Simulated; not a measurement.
# Li2S: response to strain

Aim: deform Li2S (equal xx and yy strain of -2 %) and compute stress, forces and field gradients with LAPW, PAW and all-electron datasets made for the crystal.

Program: an electronic-structure code. Level of theory: DFT LDA, scalar-relativistic. These are calculated values, not measurements.

## (1) Starting point

Symmetry: Fm-3m, No. 225, cubic system. Conventional cell: a = 5.708 Å, b = 5.708 Å, c = 5.708 Å, α = 90.00°, β = 90.00°, γ = 90.00°. Li (site symmetry -43m) has 4 S at 2.47 Å in its first shell of neighbours. S (site symmetry m-3m) has 8 Li at 2.47 Å in its first shell of neighbours.

Structure file:

```cif
data_structure
_symmetry_space_group_name_H-M 'Fm-3m'
_symmetry_Int_Tables_number 225
_cell_length_a 5.7080
_cell_length_b 5.7080
_cell_length_c 5.7080
_cell_angle_alpha 90.000
_cell_angle_beta 90.000
_cell_angle_gamma 90.000
_cell_volume 185.97
loop_
_atom_site_label
_atom_site_type_symbol
_atom_site_symmetry_multiplicity
_atom_site_Wyckoff_symbol
_atom_site_fract_x
_atom_site_fract_y
_atom_site_fract_z
_atom_site_occupancy
Li1 Li 8 c 0.25000 0.75000 0.75000 1
S1 S 4 a 0.00000 0.00000 0.00000 1
```

The file gives the conventional cell by its symmetry; the runs use the cell typed in the input.

Atoms are numbered in the order of the input: Li1, Li2, S3.

## (2) After the deformation

Space group Fm-3m before, I4/mmm after.

## (3) LAPW, all electrons

The input, input.yaml:

```yaml
crystal:
  lattice:
    - [0.0, 2.79692, 2.854]
    - [2.79692, 0.0, 2.854]
    - [2.79692, 2.79692, 0.0]
  atoms:
    - { symbol: Li, position: [0.25, 0.25, 0.25] }
    - { symbol: Li, position: [0.75, 0.75, 0.75] }
    - { symbol: S, position: [0.0, 0.0, 0.0] }
kpoints:
  mp_grid: { grid: [7, 7, 7] }
  band_path:
    path:
      - [0.0, 0.0, 0.0]
      - [0.0, 0.5, 0.5]
      - [0.25, 0.75, 0.5]
      - [0.0, 0.5, 0.0]
      - [0.0, 0.0, 0.0]
      - [0.5, 0.5, 0.0]
      - [0.37005, 0.62995, 0.0]
      - [-0.37005, 0.37005, 0.0]
      - [0.0, 0.0, 0.0]
    npoints: 5
scf:
  occupations: { method: fermi_dirac, width: 0.02 }
hamiltonian:
  xc: lda
  pseudopotentials: { kind: all_electron, lapw: { basis_error: 0.001 } }
output:
  forces: true
  stress: true
  eigenvalues: true
```

Command:

```
> dft run input.yaml --threads 1 --pin off --max-ram 4096MiB --backend cpu --events-out ev --progress --plain --runs-dir out
```

What it wrote, shortened:

```text
LAPW: plane waves up to 6.698 Å⁻¹, error target 1.0e-3 eV per atom; small_component_spin mean_spin; Li in spheres of 1.099 Å, 3 of its electrons in bands, Dirac shells []; S in spheres of 1.340 Å, 14 of its electrons in bands, Dirac shells []
[...]
Pseudopotentials: kind: all_electron
Pseudopotential: Li, LAPW, valence charge 3, Koelling and Harmon's equation, gaussian nucleus
Pseudopotential: S, LAPW, valence charge 14, Koelling and Harmon's equation, gaussian nucleus
Functional definition: SPW92
[...]
Crystal: 3 atoms, lattice volume = 44.652 Å³
Basis set: ecut = 170.91829177797916 eV, 247 PW (Γ), exchange–correlation at level 2
Bands: 14, of which v1, the nominal top of the filled ones, is band 10 counted from 1 (9 counted from 0)
Symmetry: 16 space group operations
Space group: I4/mmm (ITA 139), of the structure as read, at distance tolerance 3.5e-5 Å
k-points: 40 of 343
[...]
SCF iter   1: F=—  HF=-11238.061385 eV  |F-HF|=—  |Δ(HF+E_count)|=         —  Δρ=3.01e-2  dr2=8.43e-1  ethr=4.22e-3  ⟨swp⟩=2.0  Hψ=4048  notcnv=0
[...]
SCF iter   6: F=-11237.747092 eV  HF=-11237.747092 eV  |F-HF|=1.78e-9  |Δ(HF+E_count)|=   1.16e-7  Δρ=2.19e-6  dr2=1.97e-9  ethr=1.51e-9  ⟨swp⟩=2.8  Hψ=1568  notcnv=0
[...]
NSCF: frozen V_eff on 41 k-points
SCF converged after 6 iterations
Free energy (F): -11237.747092 eV
[...]
E sigma→0 (E₀):  -11237.747092 eV
Fermi energy:    4.317794 eV
[...]
--- Forces (eV/Å), atoms counted from 1 ---
  atom   1  Li     0.00000000     0.00000000     0.00000000
  atom   2  Li     0.00000000     0.00000000     0.00000000
  atom   3  S      0.00000000    -0.00000000    -0.00000000
[...]
--- Stress (GPa, compression-positive) ---
       -1.006513       0.000000       0.000000
        0.000000      -1.006513       0.000000
        0.000000       0.000000      -2.394713
  P = ⅓ Tr σ = -1.4692 GPa (-14.692 kbar)
--- Band table (eV; the first three rows and the last of 40) ---
  k-point 0: bands = ["-199.6117", "-145.3009", "-145.2983", "-145.2983", "-40.4688", "-40.4134", "-8.4045", "2.6288", "2.6996", "2.6996", "6.9086", "8.6717", "8.6717", "8.7427"]
[...]
```

Wall time 4.5 s (1 thread of Arm Neoverse V2, shared host); peak memory 0.24 GiB.

Read from it: pressure -1.47 GPa; gap 3.09 eV, indirect from Γ to X.

## (4) PAW on the default files

The input, input.yaml:

```yaml
crystal:
  lattice:
    - [0.0, 2.79692, 2.854]
    - [2.79692, 0.0, 2.854]
    - [2.79692, 2.79692, 0.0]
  atoms:
    - { symbol: Li, position: [0.25, 0.25, 0.25] }
    - { symbol: Li, position: [0.75, 0.75, 0.75] }
    - { symbol: S, position: [0.0, 0.0, 0.0] }
kpoints:
  mp_grid: { grid: [7, 7, 7] }
scf:
  occupations: { method: fermi_dirac, width: 0.02 }
hamiltonian:
  xc: lda
  pseudopotentials: { kind: paw }
output:
  forces: true
  stress: true
  eigenvalues: true
  efg: { contact_densities: true }
  write_density: true
  write_potential: true
  elf: true
  volumetric_format: npy
```

Command:

```
> dft run input.yaml --threads 1 --pin off --max-ram 4096MiB --backend cpu --events-out ev --progress --plain --runs-dir out
```

What it wrote, shortened:

```text
[...]
Pseudopotentials: kind: paw
Pseudopotential: Li, paw, valence charge 3, recommended cutoff 420 eV (normal)
Pseudopotential: S, paw, valence charge 6, recommended cutoff 420 eV (normal)
[... 1 set-up line as earlier in the session ...]
[...]
Crystal: 3 atoms, lattice volume = 44.652 Å³
Basis set: ecut = 420 eV, 893 PW (Γ)
Bands: 10, of which v1, the nominal top of the filled ones, is band 6 counted from 1 (5 counted from 0)
[... 2 set-up lines as earlier in the session ...]
k-points: 40 of 343
[...]
SCF iter   1: F=—  HF=-1277.056952 eV  |F-HF|=—  |Δ(HF+E_count)|=         —  Δρ=6.06e-3  dr2=9.86e-3  ethr=1.77e-3  ⟨swp⟩=4.2  Hψ=2505  notcnv=0
[...]
SCF iter   6: F=-1277.045040 eV  HF=-1277.045040 eV  |F-HF|=4.09e-12  |Δ(HF+E_count)|=   2.15e-8  Δρ=9.96e-7  dr2=1.05e-10  ethr=5.66e-10  ⟨swp⟩=5.0  Hψ=1964  notcnv=0
[...]
  atom   3  S      0.00000000     0.00000000    -0.00000000
[...]
--- Stress (GPa, compression-positive) ---
       -1.031706       0.000000       0.000000
        0.000000      -1.031706       0.000000
        0.000000       0.000000      -2.420213
  P = ⅓ Tr σ = -1.4945 GPa (-14.945 kbar)
--- PAW observables at the nuclei: V_zz in 10²¹ V/m², potentials from the cell's mean, atoms counted from 1 ---
  atom   1  Li V_zz =    -0.013894   η = 0.0000   by run symmetry: allowed
            electrostatic potential = -164.338702 V   contact ρ = 91.379986 e/Å³
  atom   2  Li V_zz =    -0.013894   η = 0.0000   by run symmetry: allowed
            electrostatic potential = -164.338702 V   contact ρ = 91.379986 e/Å³
  atom   3  S  V_zz =    +0.300609   η = 0.0000   by run symmetry: allowed
            electrostatic potential = -1630.219541 V   contact ρ = 19599.263978 e/Å³
--- Band table (eV; the first three rows and the last of 40) ---
  k-point 0: bands = ["-40.7223", "-40.6666", "-8.6877", "2.3476", "2.4184", "2.4184", "6.6282", "8.3872", "8.3872", "8.4582"]
[...]
```

It took 1.9 s on 1 thread of Arm Neoverse V2, shared host; peak memory 0.3 GiB.

Read from it: pressure -1.49 GPa; gap on the k mesh 3.25 eV (an odd mesh misses the zone boundary); Vzz Li1 -0.01 (η = 0.00), S3 0.30 (η = 0.00) (10²¹ V/m²).

The fields are shown in the conventional cell of this run's space group, carried over from its grid by interpolation.

Density in a lattice plane of the grid's cell (edges 3.96 and 5.71 Å, at 0.000 of the third edge), which holds Li and S.

Ten even steps from ' ' (-0.06 e/Å³) to '@' (9.38 e/Å³):
```
    ..                      ..  
......                      ....
                                
              --++--            
            ..**@@**..          
              --++--            
                                
                                
                                
                                
                                
                                
                                
              --++--            
            ..**@@**..          
              --++--            
                                
......                      ....
    ..                      ..  
    ....                  ....  
```
Columns run along the first of these edges and rows up along the second, over one cell in 16 and 20 even steps from the bottom left corner. Atoms in the plane (fractional): Li at (0.50, 0.75), Li at (0.50, 0.25), S at (0.00, 0.00).

ELF in the same plane.

Ten even steps from '0' (0.01) to '9' (0.95):
```
1378874101478873
7889862000268988
8888720121027888
8887302797203788
6664005999500466
3321003898300123
1100000121000001
0000000000000000
0000000000000000
0000000000000000
0000000000000000
0000000000000000
1100000121000001
3321003898300123
6664005999500466
8887302797203788
8888720121027888
7889862000268988
1378874101478873
0168885202588861
```
Columns run along the first of these edges and rows up along the second, over one cell in 16 and 20 even steps from the bottom left corner. Atoms in the plane (fractional): Li at (0.50, 0.75), Li at (0.50, 0.25), S at (0.00, 0.00).

Both are smooth fields of the valence electrons: close to the nuclei they are not physical.

Maxima of ELF outside the ion cores: 0.87 in the shell around S, 0.9 Å from S.

## (5) All-electron PAW on datasets made for the crystal

Edit input.yaml of step 4 so:

```diff
@@ -15,3 +15,3 @@
   xc: lda
-  pseudopotentials: { kind: paw }
+  pseudopotentials: { kind: all_electron, datasets: crystal }
 output:
@@ -21,5 +21 @@
   efg: { contact_densities: true }
-  write_density: true
-  write_potential: true
-  elf: true
-  volumetric_format: npy
```

Command:

```
> dft run input.yaml --threads 1 --pin off --max-ram 4096MiB --backend cpu --events-out ev --progress --plain --runs-dir out
```

What it wrote, shortened:

```text
[...]
[... 1 set-up line as earlier in the session ...]
Pseudopotential: Li, paw, valence charge 3, recommended cutoff 200 eV (normal), Koelling and Harmon's equation, gaussian nucleus
Pseudopotential: S, paw, valence charge 6, recommended cutoff 200 eV (normal), Koelling and Harmon's equation, gaussian nucleus
[... 1 set-up line as earlier in the session ...]
[...]
Crystal: 3 atoms, lattice volume = 44.652 Å³
Basis set: ecut = 200 eV, 283 PW (Γ)
Bands: 8, of which v1, the nominal top of the filled ones, is band 4 counted from 1 (3 counted from 0)
[... 2 set-up lines as earlier in the session ...]
k-points: 40 of 343
[...]
SCF iter   1: F=—  HF=-11238.039845 eV  |F-HF|=—  |Δ(HF+E_count)|=         —  Δρ=3.13e-2  dr2=9.94e-1  ethr=1.24e-2  ⟨swp⟩=2.2  Hψ=2194  notcnv=0
[...]
  atom   3  S      0.00000000     0.00000000    -0.00000000
[...]
--- Stress (GPa, compression-positive) ---
       -1.012581       0.000000       0.000000
        0.000000      -1.012581       0.000000
        0.000000       0.000000      -2.401915
  P = ⅓ Tr σ = -1.4757 GPa (-14.757 kbar)
  It holds what live shells' own plane waves past their cutoff add
--- PAW observables at the nuclei: V_zz in 10²¹ V/m², potentials from the cell's mean, atoms counted from 1 ---
  atom   1  Li V_zz =    -0.011926   η = 0.0000   by run symmetry: allowed
            electrostatic potential = -163.995198 V   contact ρ = 91.386779 e/Å³
  atom   2  Li V_zz =    -0.011926   η = 0.0000   by run symmetry: allowed
            electrostatic potential = -163.995198 V   contact ρ = 91.386779 e/Å³
  atom   3  S  V_zz =    +0.301898   η = 0.0000   by run symmetry: allowed
            electrostatic potential = -1626.887674 V   contact ρ = 19617.036005 e/Å³
--- Band table (eV; the first three rows and the last of 40) ---
  k-point 0: bands = ["-8.4045", "2.6289", "2.6996", "2.6996", "6.9085", "8.6718"]
[...]
```

It took 2.9 s on 1 thread of Arm Neoverse V2, shared host; peak memory 0.39 GiB.

Read from it: pressure -1.48 GPa; gap on the k mesh 3.25 eV (an odd mesh misses the zone boundary); Vzz Li1 -0.01 (η = 0.00), S3 0.30 (η = 0.00) (10²¹ V/m²).

## (6) Side by side

Stress (GPa, compression positive):

```
          method     xx     yy     zz    yz    xz    xy
            LAPW  -1.01  -1.01  -2.39  0.00  0.00  0.00
             PAW  -1.03  -1.03  -2.42  0.00  0.00  0.00
crystal datasets  -1.01  -1.01  -2.40  0.00  0.00  0.00
```

| method | pressure (GPa) | gap on the k mesh (eV) | Vzz Li1 (10²¹ V/m²) | Vzz S3 (10²¹ V/m²) | SCF cycles, by the record's count |
| --- | --- | --- | --- | --- | --- |
| LAPW | -1.47 | 3.25 | – | – | 6 |
| PAW | -1.49 | 3.25 | -0.01 | 0.30 | 6 |
| crystal datasets | -1.48 | 3.25 | -0.01 | 0.30 | 7 |

## (7) What came out

| quantity | value |
| --- | --- |
| pressure | LAPW -1.47, PAW -1.49, crystal datasets -1.48 GPa |
| largest shear or deviatoric stress (LAPW) | 0.93 GPa |

**Reading.** The largest part of the stress beyond the pressure is 0.93 GPa in size, in the zz component; the atoms are carried along and not relaxed. No run of the undeformed cell stands beside it, so pressure and stress hold what the given cell had before the change, as far as its symmetry allows. PAW: stress within 0.03 GPa of LAPW. Crystal datasets: stress within 0.01 GPa of LAPW.
